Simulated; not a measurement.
# Molecular dynamics of Al₈HIr₈F

input.yaml

```yaml
accuracy: low
crystal:
  lattice:
    - [5.98911, 0.0, 0.0]
    - [0.0, 5.98911, 0.0]
    - [0.0, 0.0, 15.491832]
  atoms:
    - { symbol: Al, position: [0.0, 0.0, 0.0645501] }
    - { symbol: Ir, position: [0.25010683, 0.25008381, 0.15382523] }
    - { symbol: Al, position: [0.00050062, 0.00205236, 0.26501486] }
    - { symbol: Ir, position: [0.25017963, 0.24999193, 0.3516488] }
    - { symbol: Al, position: [0.0, 0.5, 0.0645501] }
    - { symbol: Ir, position: [0.25002893, 0.7500904, 0.15354673] }
    - { symbol: Al, position: [0.00089111, 0.49862115, 0.26523921] }
    - { symbol: Ir, position: [0.24865583, 0.75002885, 0.35142092] }
    - { symbol: Al, position: [0.5, 0.0, 0.0645501] }
    - { symbol: Ir, position: [0.74987858, 0.25007657, 0.15471985] }
    - { symbol: Al, position: [0.499185, -0.00032391, 0.26583921] }
    - { symbol: Ir, position: [0.74991961, 0.25034058, 0.35113783] }
    - { symbol: Al, position: [0.5, 0.5, 0.0645501] }
    - { symbol: Ir, position: [0.74991697, 0.75005597, 0.1551111] }
    - { symbol: Al, position: [0.49896071, 0.50049331, 0.26565221] }
    - { symbol: Ir, position: [0.75227037, 0.75015958, 0.3508975] }
    - { symbol: F, position: [0.60722355, 0.71041346, 0.52233199] }
    - { symbol: H, position: [0.49083893, 0.70115559, 0.47999628] }
basis:
  ecutwfc: 420.0
kpoints:
  mp_grid: { grid: [2, 2, 1] }
hamiltonian:
  xc: pbe
  dispersion: d3bj
scf:
  occupations: { method: fermi_dirac, width: 0.05 }
  lower_state_search: "off"
  max_iter: 99
md:
  timestep: 0.5
  n_steps: 200
  ensemble: nvt_langevin
  temperature: 1200.0
  initial_velocities: maxwell_boltzmann
  seed: 612650
  friction: 0.5
  constraints: [{ sites: [0, 4, 8, 12] }]
```

Command:

```bash
$ dft run input.yaml --threads 2 --pin off --max-ram 5120MiB --backend cpu --events-out ev --progress --plain --runs-dir out
```

It starts from a relaxed structure.

Output, in part (step lines):

```
md step     0: t =     0.00 fs  T =  1200.0 K  F+E_penalty+E_count = -100615.14685540 eV  E_kin = 2.171568 eV  (14 SCF iters)
[... lines left out ...]
```

The steps, from the saved trajectory:

```tsv
time (fs)	T (K)	potential energy less start (eV)
0.0	1200	0.000
3.0	1368	0.064
6.0	1191	0.072
9.0	1070	0.130
12.0	1205	0.245
15.0	1110	0.330
18.0	1287	0.272
21.0	1200	0.233
24.0	1584	0.259
27.0	1540	0.211
30.0	1349	0.231
33.0	987	0.266
36.0	1369	0.317
39.0	1582	0.318
42.0	1106	0.287
45.0	1234	0.321
48.0	1182	0.349
51.0	932	0.333
54.0	877	0.479
57.0	974	0.575
60.0	979	0.569
63.0	1462	0.494
66.0	1133	0.545
69.0	1114	0.551
72.0	1395	0.576
75.0	1232	0.632
78.0	874	0.607
81.0	1279	0.616
84.0	1637	0.639
87.0	1403	0.670
90.0	1849	0.705
93.0	1461	0.488
96.0	1123	0.570
99.0	813	0.722
```

All steps were run. A run of 0.1 ps of so small a system gives no equilibrium averages. The friction is so strong that the motion is overdamped, so the time scale means little. Limits of this set-up: coarse k mesh, thin slab, slab without dipole correction, low accuracy level.

Mean squared displacements from the first frame to the last: Al 0.01 Å², Ir 0.01 Å², F 0.11 Å², H 0.05 Å².

Last frame:

```xyz
18
Lattice="5.9891 0.0000 0.0000 0.0000 5.9891 0.0000 0.0000 0.0000 15.4918" Properties=species:S:1:pos:R:3
Al 0.000 0.000 1.000
Ir 1.501 1.498 2.294
Al 0.126 0.090 4.005
Ir 1.519 1.523 5.426
Al 0.000 2.995 1.000
Ir 1.529 4.396 2.373
Al 0.096 2.990 4.068
Ir 1.478 4.490 5.467
Al 2.995 0.000 1.000
Ir 4.467 1.540 2.324
Al 3.072 0.010 4.228
Ir 4.379 1.525 5.403
Al 2.995 2.995 1.000
Ir 4.510 4.504 2.383
Al 3.056 3.037 4.092
Ir 4.507 4.430 5.401
F 3.590 4.552 8.246
H 2.892 4.396 7.530
```

Run time: 14 min on 2 threads of Intel(R) Xeon(R) Platinum 8488C (Sapphire Rapids) (shared host), peak memory 1.3 GiB.
